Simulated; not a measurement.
# BGeHCl (sextet): one geometry, many settings

Aim: run BGeHCl (sextet) at one geometry under a spread of methods and options, and see what each costs and gives.

Method: the settings change from run to run; program: unnamed code, Gaussian basis.

25 further runs of the same task are left out: 9 that didn't finish, 16 set aside as unsound or not needed.

## 1. What is computed

The geometry is a PBE0/def2-TZVP stationary point (not a proven minimum) of the parent state, kept for this charge and spin. No spin-orbit coupling is included. The filled d shell of Ge may be among the frozen orbitals whatever the setting's name suggests; the logs give the count.

4 atoms, charge 0, spin multiplicity 6.

Atoms are counted from 1 here; the program's logs count them from 0.

Bond lengths: Cl1–B2 1.724 Å, B2–Ge3 2.007 Å, Ge3–H4 1.547 Å. Angles: Cl1–B2–Ge3 123.1°, B2–Ge3–H4 123.1°.

As a file:

```
Cl    0.00000   -0.10178    2.16096
B     0.00000    0.79162    0.68608
Ge    0.00000   -0.07820   -1.12287
H     0.00000    0.72456   -2.44525
```

## 2. HF/def2-SVP

in.yaml

```yaml
crystal:
  periodic: [false, false, false]
  atoms:
    - {symbol: Cl, position_ang: [0.000000, -0.101777, 2.160962]}
    - {symbol: B, position_ang: [0.000000, 0.791619, 0.686080]}
    - {symbol: Ge, position_ang: [0.000000, -0.078196, -1.122868]}
    - {symbol: H, position_ang: [0.000000, 0.724557, -2.445252]}
basis:
  gaussian: {orbitals: def2-SVP}
magnetization: {spin_polarized: false, initial_magnetization: 5}
hamiltonian: {xc: hf, pseudopotentials: {relativity: none}}
accuracy: high
output: {forces: true, orbitals: {seedname: orbitals}}
```

Launch:

```
$ dft run in.yaml --threads 1 --pin off --events-out ev --progress --plain --max-ram 2393MiB
```

The log of the run:

```text
Functional definition: HF
  name "HF"
  cite "Fock, Z. Phys. 61, 126 (1930) doi:10.1007/BF01340294"
  parent pbe
  exchange = exact_x
  correlation = 0
1325 factors; integrals over basis functions are off by at most 4.5e-9 eV
mean field evaluation 1: about -69643.1860 eV, gradient 1.2e1 eV
mean field evaluation 2: about -69643.2454 eV, gradient 1.2e1 eV
mean field evaluation 4: about -69645.2443 eV, gradient 2.4e0 eV
mean field evaluation 8: about -69645.3744 eV, gradient 6.1e-1 eV
mean field evaluation 16: about -69645.3921 eV, gradient 7.1e-6 eV
mean field evaluation 32: about -69644.9049 eV, gradient 1.4e0 eV
mean field evaluation 64: about -69641.9891 eV, gradient 1.9e1 eV
mean field -69645.39207119 eV, -2559.4209512741 hartree, gradient 2.2e-8 eV, S^2 8.750000; 2 other end points of the search recorded, 0 dependent functions left out
the calculation of the forces begins
reference -69645.39207119 eV, -2559.4209512741 hartree; 30, 25 occupied and 39, 44 virtual orbitals, 1325 factors
Total energy: -69645.39207119 eV, -2559.4209512741 hartree
Atom 0 at     0.000000    -0.101777     2.160962 Å, force     0.000000    -1.681091     0.647814 eV/Å
Atom 1 at     0.000000     0.791619     0.686080 Å, force    -0.000000     4.795268     2.048680 eV/Å
Atom 2 at     0.000000    -0.078196    -1.122868 Å, force    -0.000000    -3.807108    -3.283169 eV/Å
Atom 3 at     0.000000     0.724557    -2.445252 Å, force    -0.000000     0.692931     0.586674 eV/Å
Dipole moment:    -0.000000    -0.121838    -0.654161 e Å
```

Run time: 4.8 s. Hardware: 1 thread of Intel Xeon Platinum 8488C, shared host.

## 3. BCCD(T) on ROHF/6-31G

Changes to in.yaml since step 2:

```diff
@@ -8,6 +8,5 @@
 basis:
-  gaussian: {orbitals: def2-SVP}
+  gaussian: {orbitals: 6-31G}
 magnetization: {spin_polarized: false, initial_magnetization: 5}
-hamiltonian: {xc: hf, pseudopotentials: {relativity: none}}
-accuracy: high
-output: {forces: true, orbitals: {seedname: orbitals}}
+correlation: {method: bccd_t, electrons: outside_noble_gas}
+scf: {lower_state_search: light}
```

Launched as before.

The log of the run:

```text
Functional definition: HF
  name "HF"
  cite "Fock, Z. Phys. 61, 126 (1930) doi:10.1007/BF01340294"
  parent pbe
  exchange = exact_x
  correlation = 0
548 factors; integrals over basis functions are off by at most 4.3e-4 eV
mean field evaluation 1: about -69644.0391 eV, gradient 1.2e1 eV
mean field evaluation 2: about -69644.1721 eV, gradient 1.2e1 eV
mean field evaluation 4: about -69646.2197 eV, gradient 2.1e0 eV
mean field evaluation 8: about -69646.3110 eV, gradient 4.5e-1 eV
mean field evaluation 16: about -69646.3201 eV, gradient 3.3e-6 eV
mean field evaluation 32: about -69645.5201 eV, gradient 1.2e-1 eV
mean field evaluation 64: about -69646.3142 eV, gradient 2.6e-1 eV
mean field evaluation 96: about -69645.5202 eV, gradient 3.7e-4 eV
mean field evaluation 128: about -69645.5119 eV, gradient 5.1e-1 eV
mean field evaluation 160: about -69644.0840 eV, gradient 2.6e-1 eV
mean field evaluation 192: about -69642.1842 eV, gradient 9.3e-3 eV
mean field evaluation 224: about -69641.5374 eV, gradient 1.1e-1 eV
mean field evaluation 256: about -69645.5202 eV, gradient 7.3e-4 eV
mean field evaluation 288: about -69644.0884 eV, gradient 1.1e-3 eV
mean field evaluation 320: about -69636.9370 eV, gradient 1.7e1 eV
mean field evaluation 352: about -69646.0215 eV, gradient 8.1e-1 eV
mean field evaluation 384: about -69645.7317 eV, gradient 3.4e0 eV
mean field evaluation 416: about -69646.3031 eV, gradient 9.4e-1 eV
mean field evaluation 448: about -69644.0884 eV, gradient 1.4e-2 eV
mean field evaluation 480: about -69642.3192 eV, gradient 9.5e-2 eV
mean field evaluation 512: about -69639.1137 eV, gradient 1.2e0 eV
mean field -69646.32011573 eV, -2559.4550562817 hartree, gradient 3.3e-6 eV, S^2 8.750000; 7 other end points of the search recorded, 0 dependent functions left out
mean field evaluation 544: about -69645.6063 eV, gradient 1.7e-4 eV
determinant -69646.32011573 eV, -2559.4550562817 hartree, with singles and doubles -69649.73369107 eV, -2559.5805028615 hartree
determinant -69645.52024089 eV, -2559.4256614237 hartree, with singles and doubles -69648.48662820 eV, -2559.5346741466 hartree
determinant -69644.08843996 eV, -2559.3730437097 hartree, with singles and doubles -69647.72426251 eV, -2559.5066577240 hartree
20 core orbitals not correlated: weight in the atoms' cores, before any rotation towards them, 0.998 or more for the frozen orbitals, at most 0.001 for the correlated occupied ones
reference -69646.32011573 eV, -2559.4550562817 hartree; 10, 5 occupied and 23, 28 virtual orbitals, 548 factors
second order -2.65470730 eV of doubles, -0.05763062 eV of singles
cycle   1  -3.41631212 eV  change   -2.7e-3 eV  update   2.3e-2
cycle   2  -3.40507528 eV  change    1.1e-2 eV  update   7.1e-3
cycle   3  -3.40230989 eV  change    2.8e-3 eV  update   5.0e-3
cycle   4  -3.40046637 eV  change    1.8e-3 eV  update   3.7e-3
cycle   5  -3.40066738 eV  change   -2.0e-4 eV  update   2.5e-3
cycle   6  -3.40066586 eV  change    1.5e-6 eV  update   1.1e-3
cycle   7  -3.40063858 eV  change    2.7e-5 eV  update   4.2e-4
cycle   8  -3.40075803 eV  change   -1.2e-4 eV  update   1.5e-4
cycle   9  -3.40075821 eV  change   -1.8e-7 eV  update   6.5e-5
cycle  10  -3.40074244 eV  change    1.6e-5 eV  update   2.9e-5
cycle  11  -3.40073956 eV  change    2.9e-6 eV  update   1.3e-5
cycle  12  -3.40073875 eV  change    8.1e-7 eV  update   5.3e-6
perturbative correction -0.10399751 eV, -0.0038218381 hartree
Total energy: -69649.82485199 eV, -2559.5838529638 hartree
```

Wall time 10 s (1 thread of Intel Xeon Platinum 8488C, shared host).

From the report: correlation -3.5047 eV; largest double amplitude 0.05.

## 4. BCCD(T) on UHF/6-31G

in.yaml

```yaml
crystal:
  periodic: [false, false, false]
  atoms:
    - {symbol: Cl, position_ang: [0.000000, -0.101777, 2.160962]}
    - {symbol: B, position_ang: [0.000000, 0.791619, 0.686080]}
    - {symbol: Ge, position_ang: [0.000000, -0.078196, -1.122868]}
    - {symbol: H, position_ang: [0.000000, 0.724557, -2.445252]}
basis:
  gaussian: {orbitals: 6-31G, fitting: {mean_field: def2-universal-jkfit}, point_charges: [{charge: -1.00, position_ang: [3.312, -0.479, -0.964]}]}
magnetization: {spin_polarized: true, initial_magnetization: 5}
correlation: {method: bccd_t, electrons: valence}
```

The command is unchanged.

The log of the run:

```text
Functional definition: HF
  name "HF"
  cite "Fock, Z. Phys. 61, 126 (1930) doi:10.1007/BF01340294"
  parent pbe
  exchange = exact_x
  correlation = 0
487 factors; integrals over basis functions are off by at most 8.3e-2 eV
mean field evaluation 1: about -69644.2243 eV, gradient 1.1e1 eV
mean field evaluation 2: about -69646.0853 eV, gradient 5.5e0 eV
mean field evaluation 4: about -69646.7301 eV, gradient 1.4e0 eV
mean field evaluation 8: about -69646.8534 eV, gradient 7.3e-3 eV
mean field evaluation 16: about -69646.8514 eV, gradient 1.7e-1 eV
mean field evaluation 32: about -69645.5225 eV, gradient 7.8e-2 eV
mean field evaluation 64: about -69642.6523 eV, gradient 1.3e-2 eV
mean field evaluation 96: about -69641.2103 eV, gradient 7.6e0 eV
mean field evaluation 128: about -69644.0462 eV, gradient 1.2e1 eV
mean field -69646.85342189 eV, -2559.4746549215 hartree, gradient 5.3e-6 eV, S^2 8.766928; 4 other end points of the search recorded, 0 dependent functions left out
determinant -69646.85342189 eV, -2559.4746549215 hartree, with singles and doubles -69653.97429740 eV, -2559.7363422698 hartree
determinant -69645.52209766 eV, -2559.4257296587 hartree, with singles and doubles -69652.30779632 eV, -2559.6750994849 hartree
determinant -69644.57455160 eV, -2559.3909079833 hartree, with singles and doubles -69652.07274148 eV, -2559.6664613789 hartree
15 core orbitals not correlated: weight in the atoms' cores, before any rotation towards them, 1.000 or more for the frozen orbitals, at most 0.000 for the correlated occupied ones
reference -69646.85342189 eV, -2559.4746549215 hartree; 15, 10 occupied and 23, 28 virtual orbitals, 487 factors
second order -6.79547746 eV of doubles, -0.00000000 eV of singles
cycle   1  -7.10598651 eV  change    1.5e-2 eV  update   1.6e-2
cycle   2  -7.09647201 eV  change    9.5e-3 eV  update   5.2e-3
cycle   3  -7.09478860 eV  change    1.7e-3 eV  update   3.7e-3
cycle   4  -7.09306984 eV  change    1.7e-3 eV  update   2.6e-3
cycle   5  -7.09346952 eV  change   -4.0e-4 eV  update   1.5e-3
cycle   6  -7.09368723 eV  change   -2.2e-4 eV  update   5.2e-4
cycle   7  -7.09362070 eV  change    6.7e-5 eV  update   2.0e-4
cycle   8  -7.09367423 eV  change   -5.4e-5 eV  update   7.9e-5
cycle   9  -7.09367527 eV  change   -1.0e-6 eV  update   4.0e-5
cycle  10  -7.09365955 eV  change    1.6e-5 eV  update   2.1e-5
perturbative correction -0.14560134 eV, -0.0053507504 hartree
Total energy: -69654.09268278 eV, -2559.7406928522 hartree
```

It took 6.5 s on 1 thread of Intel Xeon Platinum 8488C, shared host.

From the report: ⟨S²⟩ of the determinant 8.767 (pure sextet: 8.75); correlation -7.2393 eV; largest double amplitude 0.04.

## 5. NEVPT2(7,6)/6-31G

in.yaml

```yaml
crystal:
  periodic: [false, false, false]
  atoms:
    - {symbol: Cl, position_ang: [0.000000, -0.101777, 2.160962]}
    - {symbol: B, position_ang: [0.000000, 0.791619, 0.686080]}
    - {symbol: Ge, position_ang: [0.000000, -0.078196, -1.122868]}
    - {symbol: H, position_ang: [0.000000, 0.724557, -2.445252]}
basis:
  gaussian: {orbitals: 6-31G}
magnetization: {spin_polarized: false, initial_magnetization: 5}
correlation: {method: sc_nevpt2, electrons: valence, active_space: {window: {electrons: 7, orbitals: 6}, states: [{multiplicity: 6, weights: [1, 1]}]}}
```

Launched as before.

The log of the run:

```text
Functional definition: HF
  name "HF"
  cite "Fock, Z. Phys. 61, 126 (1930) doi:10.1007/BF01340294"
  parent pbe
  exchange = exact_x
  correlation = 0
970 factors; integrals over basis functions are off by at most 9.6e-8 eV
mean field evaluation 1: about -69644.0880 eV, gradient 1.2e1 eV
mean field evaluation 2: about -69644.1733 eV, gradient 1.2e1 eV
mean field evaluation 4: about -69646.2288 eV, gradient 2.2e0 eV
mean field evaluation 8: about -69646.3118 eV, gradient 4.6e-1 eV
mean field evaluation 16: about -69646.3207 eV, gradient 2.8e-6 eV
mean field evaluation 32: about -69646.2579 eV, gradient 1.2e0 eV
mean field evaluation 64: about -69645.9310 eV, gradient 2.1e0 eV
mean field -69646.32072440 eV, -2559.4550786498 hartree, gradient 2.8e-6 eV, S^2 8.750000; 6 other end points of the search recorded, 0 dependent functions left out
reference -69646.32072440 eV, -2559.4550786498 hartree; 30, 25 occupied and 23, 28 virtual orbitals, 970 factors
state -69645.97617227 eV, -2559.4424165927 hartree
state -69645.47404253 eV, -2559.4239636651 hartree
state -69645.97617227 eV, -2559.4424165927 hartree; corrected -69652.87817922 eV, -2559.6960606697 hartree
state -69645.47404253 eV, -2559.4239636651 hartree; corrected -69652.03855689 eV, -2559.6652051184 hartree
Total energy: -69652.45836806 eV, -2559.6806328941 hartree
```

It took 6 s on 1 thread of Intel Xeon Platinum 8488C, shared host.

From the report: 3 determinants; active occupations (of the averaged states) 1.50, 1.50, 1.00, 1.00, 1.00, 1.00.

## 6. BCCD on UHF/cc-pVDZ

in.yaml

```yaml
crystal:
  periodic: [false, false, false]
  atoms:
    - {symbol: Cl, position_ang: [0.000000, -0.101777, 2.160962]}
    - {symbol: B, position_ang: [0.000000, 0.791619, 0.686080]}
    - {symbol: Ge, position_ang: [0.000000, -0.078196, -1.122868]}
    - {symbol: H, position_ang: [0.000000, 0.724557, -2.445252]}
basis:
  gaussian: {orbitals: cc-pVDZ}
magnetization: {spin_polarized: true, initial_magnetization: 5}
correlation: {method: bccd, electrons: outside_noble_gas, diis_vectors: 4}
scf: {lower_state_search: full}
output: {forces: true}
```

The command is unchanged.

The log of the run:

```text
Functional definition: HF
  name "HF"
  cite "Fock, Z. Phys. 61, 126 (1930) doi:10.1007/BF01340294"
  parent pbe
  exchange = exact_x
  correlation = 0
698 factors; integrals over basis functions are off by at most 1.1e-3 eV
mean field evaluation 1: about -69653.6804 eV, gradient 1.2e1 eV
mean field evaluation 2: about -69653.7412 eV, gradient 1.2e1 eV
mean field evaluation 4: about -69656.1750 eV, gradient 3.0e0 eV
mean field evaluation 8: about -69656.5043 eV, gradient 4.8e-1 eV
mean field evaluation 16: about -69656.5377 eV, gradient 2.6e-6 eV
mean field evaluation 32: about -69655.7491 eV, gradient 9.1e-2 eV
mean field evaluation 64: about -69655.7491 eV, gradient 9.1e-2 eV
mean field evaluation 96: about -69565.2349 eV, gradient 2.1e2 eV
mean field evaluation 128: about -69654.5089 eV, gradient 7.2e-1 eV
mean field evaluation 160: about -69653.3385 eV, gradient 2.9e0 eV
mean field evaluation 192: about -69653.1013 eV, gradient 1.7e1 eV
mean field evaluation 224: about -69656.3249 eV, gradient 1.6e0 eV
mean field evaluation 256: about -69656.1533 eV, gradient 7.2e-1 eV
mean field evaluation 288: about -69652.5977 eV, gradient 1.6e-3 eV
mean field evaluation 320: about -69651.4926 eV, gradient 1.1e1 eV
mean field evaluation 352: about -69651.1629 eV, gradient 9.1e-1 eV
mean field evaluation 384: about -69655.7458 eV, gradient 4.5e-1 eV
mean field evaluation 416: about -69654.5372 eV, gradient 1.1e-1 eV
mean field evaluation 448: about -69652.5977 eV, gradient 7.1e-3 eV
mean field evaluation 480: about -69656.5361 eV, gradient 1.7e-1 eV
mean field evaluation 512: about -69656.1301 eV, gradient 5.1e-1 eV
mean field evaluation 544: about -69654.5265 eV, gradient 3.2e-1 eV
mean field evaluation 576: about -69655.7944 eV, gradient 1.3e0 eV
mean field evaluation 608: about -69651.7949 eV, gradient 9.6e-1 eV
mean field -69656.53765283 eV, -2559.8305438447 hartree, gradient 3.7e-6 eV, S^2 8.771095; 10 other end points of the search recorded, 0 dependent functions left out
determinant -69656.53765283 eV, -2559.8305438447 hartree, with singles and doubles -69663.92094384 eV, -2560.1018747844 hartree
determinant -69655.75348091 eV, -2559.8017260581 hartree, with singles and doubles -69662.82356388 eV, -2560.0615468150 hartree
determinant -69654.53811948 eV, -2559.7570623492 hartree, with singles and doubles -69662.16607685 eV, -2560.0373846120 hartree
20 core orbitals not correlated: weight in the atoms' cores, before any rotation towards them, 0.999 or more for the frozen orbitals, at most 0.000 for the correlated occupied ones
reference -69656.53765283 eV, -2559.8305438447 hartree; 10, 5 occupied and 34, 39 virtual orbitals, 698 factors
second order -6.40579968 eV of doubles, -0.00000000 eV of singles
cycle   1  -7.37995145 eV  change    3.3e-3 eV  update   2.0e-2
cycle   2  -7.38035461 eV  change   -4.0e-4 eV  update   8.5e-3
cycle   3  -7.37943984 eV  change    9.1e-4 eV  update   6.5e-3
cycle   4  -7.37888157 eV  change    5.6e-4 eV  update   5.3e-3
cycle   5  -7.38212162 eV  change   -3.2e-3 eV  update   3.2e-3
cycle   6  -7.38083977 eV  change    1.3e-3 eV  update   1.4e-3
cycle   7  -7.38018325 eV  change    6.6e-4 eV  update   5.9e-4
cycle   8  -7.38027003 eV  change   -8.7e-5 eV  update   3.1e-4
cycle   9  -7.38029424 eV  change   -2.4e-5 eV  update   1.7e-4
cycle  10  -7.38022326 eV  change    7.1e-5 eV  update   8.9e-5
cycle  11  -7.38021912 eV  change    4.1e-6 eV  update   3.6e-5
cycle  12  -7.38021829 eV  change    8.3e-7 eV  update   1.9e-5
cycle  13  -7.38021902 eV  change   -7.3e-7 eV  update   9.6e-6
cycle  14  -7.38022029 eV  change   -1.3e-6 eV  update   5.4e-6
cycle  15  -7.38022073 eV  change   -4.4e-7 eV  update   2.9e-6
cycle  16  -7.38022057 eV  change    1.6e-7 eV  update   1.6e-6
cycle  17  -7.38022047 eV  change    9.6e-8 eV  update   7.6e-7
the calculation of the forces begins
Total energy: -69663.91787331 eV, -2560.1017619446 hartree
Atom 0 at     0.000000    -0.101777     2.160962 Å, force    -0.000000    -1.716421     0.843157 eV/Å
Atom 1 at     0.000000     0.791619     0.686080 Å, force     0.000000     4.366947     1.265298 eV/Å
Atom 2 at     0.000000    -0.078196    -1.122868 Å, force    -0.000000    -3.573778    -2.060569 eV/Å
Atom 3 at     0.000000     0.724557    -2.445252 Å, force     0.000000     0.923252    -0.047887 eV/Å
Dipole moment:     0.000000    -0.159825    -0.400548 e Å
```

Run time: 27 s. Hardware: 1 thread of Intel Xeon Platinum 8488C, shared host; peak memory 0.29 GiB.

From the report: ⟨S²⟩ of the determinant 8.771 (pure sextet: 8.75); correlation -7.3802 eV; largest double amplitude 0.04.

## 7. CCSD(T) on UHF/cc-pVDZ

Changes to in.yaml since step 6:

```diff
@@ -10,4 +10,4 @@
 magnetization: {spin_polarized: true, initial_magnetization: 5}
-correlation: {method: bccd, electrons: outside_noble_gas, diis_vectors: 4}
-scf: {lower_state_search: full}
-output: {forces: true}
+correlation: {method: ccsd_t, electrons: valence}
+accuracy: high
+scf: {lower_state_search: off}
```

Launched as before.

The log of the run:

```text
Functional definition: HF
  name "HF"
  cite "Fock, Z. Phys. 61, 126 (1930) doi:10.1007/BF01340294"
  parent pbe
  exchange = exact_x
  correlation = 0
these checks for a lower state are left out or cut short: stability, starts, cluster_reference, orbital_swaps, neighbouring_geometries, increment
1361 factors; integrals over basis functions are off by at most 4.4e-9 eV
mean field evaluation 1: about -69653.6638 eV, gradient 1.2e1 eV
mean field evaluation 2: about -69653.7424 eV, gradient 1.2e1 eV
mean field evaluation 4: about -69656.1730 eV, gradient 3.0e0 eV
mean field evaluation 8: about -69656.4782 eV, gradient 7.2e-1 eV
mean field evaluation 16: about -69656.5378 eV, gradient 5.5e-7 eV
mean field -69656.53780011 eV, -2559.8305492571 hartree, gradient 2.3e-8 eV, S^2 8.771095; 0 other end points of the search recorded, 0 dependent functions left out
15 core orbitals not correlated: weight in the atoms' cores, before any rotation towards them, 1.000 or more for the frozen orbitals, at most 0.000 for the correlated occupied ones
reference -69656.53780011 eV, -2559.8305492571 hartree; 15, 10 occupied and 34, 39 virtual orbitals, 1361 factors
second order -6.89778575 eV of doubles, -0.00000000 eV of singles
cycle   1  -7.49108262 eV  change   -5.9e-1 eV  update   8.7e-2
cycle   2  -7.78787636 eV  change   -3.0e-1 eV  update   3.8e-2
cycle   3  -7.86036465 eV  change   -7.2e-2 eV  update   2.7e-2
cycle   4  -7.86617895 eV  change   -5.8e-3 eV  update   1.6e-2
cycle   5  -7.87088698 eV  change   -4.7e-3 eV  update   1.0e-2
cycle   6  -7.87906200 eV  change   -8.2e-3 eV  update   6.8e-3
cycle   7  -7.88067529 eV  change   -1.6e-3 eV  update   3.7e-3
cycle   8  -7.88293401 eV  change   -2.3e-3 eV  update   1.8e-3
cycle   9  -7.88319799 eV  change   -2.6e-4 eV  update   7.6e-4
cycle  10  -7.88291386 eV  change    2.8e-4 eV  update   3.1e-4
cycle  11  -7.88307276 eV  change   -1.6e-4 eV  update   1.4e-4
cycle  12  -7.88305174 eV  change    2.1e-5 eV  update   7.9e-5
cycle  13  -7.88305560 eV  change   -3.9e-6 eV  update   3.6e-5
cycle  14  -7.88305797 eV  change   -2.4e-6 eV  update   1.7e-5
cycle  15  -7.88303986 eV  change    1.8e-5 eV  update   8.0e-6
cycle  16  -7.88304080 eV  change   -9.4e-7 eV  update   2.9e-6
cycle  17  -7.88304084 eV  change   -4.6e-8 eV  update   1.4e-6
cycle  18  -7.88304171 eV  change   -8.7e-7 eV  update   5.9e-7
cycle  19  -7.88304208 eV  change   -3.7e-7 eV  update   2.6e-7
cycle  20  -7.88304203 eV  change    5.4e-8 eV  update   1.3e-7
cycle  21  -7.88304196 eV  change    6.5e-8 eV  update   6.5e-8
cycle  22  -7.88304190 eV  change    5.9e-8 eV  update   4.2e-8
cycle  23  -7.88304191 eV  change   -5.4e-9 eV  update   9.5e-8
cycle  24  -7.88304189 eV  change    1.9e-8 eV  update   2.8e-8
cycle  25  -7.88304188 eV  change    3.8e-9 eV  update   9.5e-9
cycle  26  -7.88304188 eV  change   8.0e-11 eV  update   4.0e-9
cycle  27  -7.88304189 eV  change   -1.4e-9 eV  update   2.0e-9
cycle  28  -7.88304189 eV  change  -9.5e-10 eV  update   1.1e-9
perturbative correction -0.26100634 eV, -0.0095918061 hartree
Total energy: -69664.68184834 eV, -2560.1298375092 hartree
Checks for a lower state left out: stability, starts, cluster_reference, orbital_swaps, neighbouring_geometries, increment
```

Run time: 10 s. Hardware: 1 thread of Intel Xeon Platinum 8488C, shared host; peak memory 0.32 GiB.

From the report: ⟨S²⟩ of the determinant 8.771 (pure sextet: 8.75); correlation -8.1440 eV; T1 0.030; largest double amplitude 0.03.

[end of part 1 of 2]
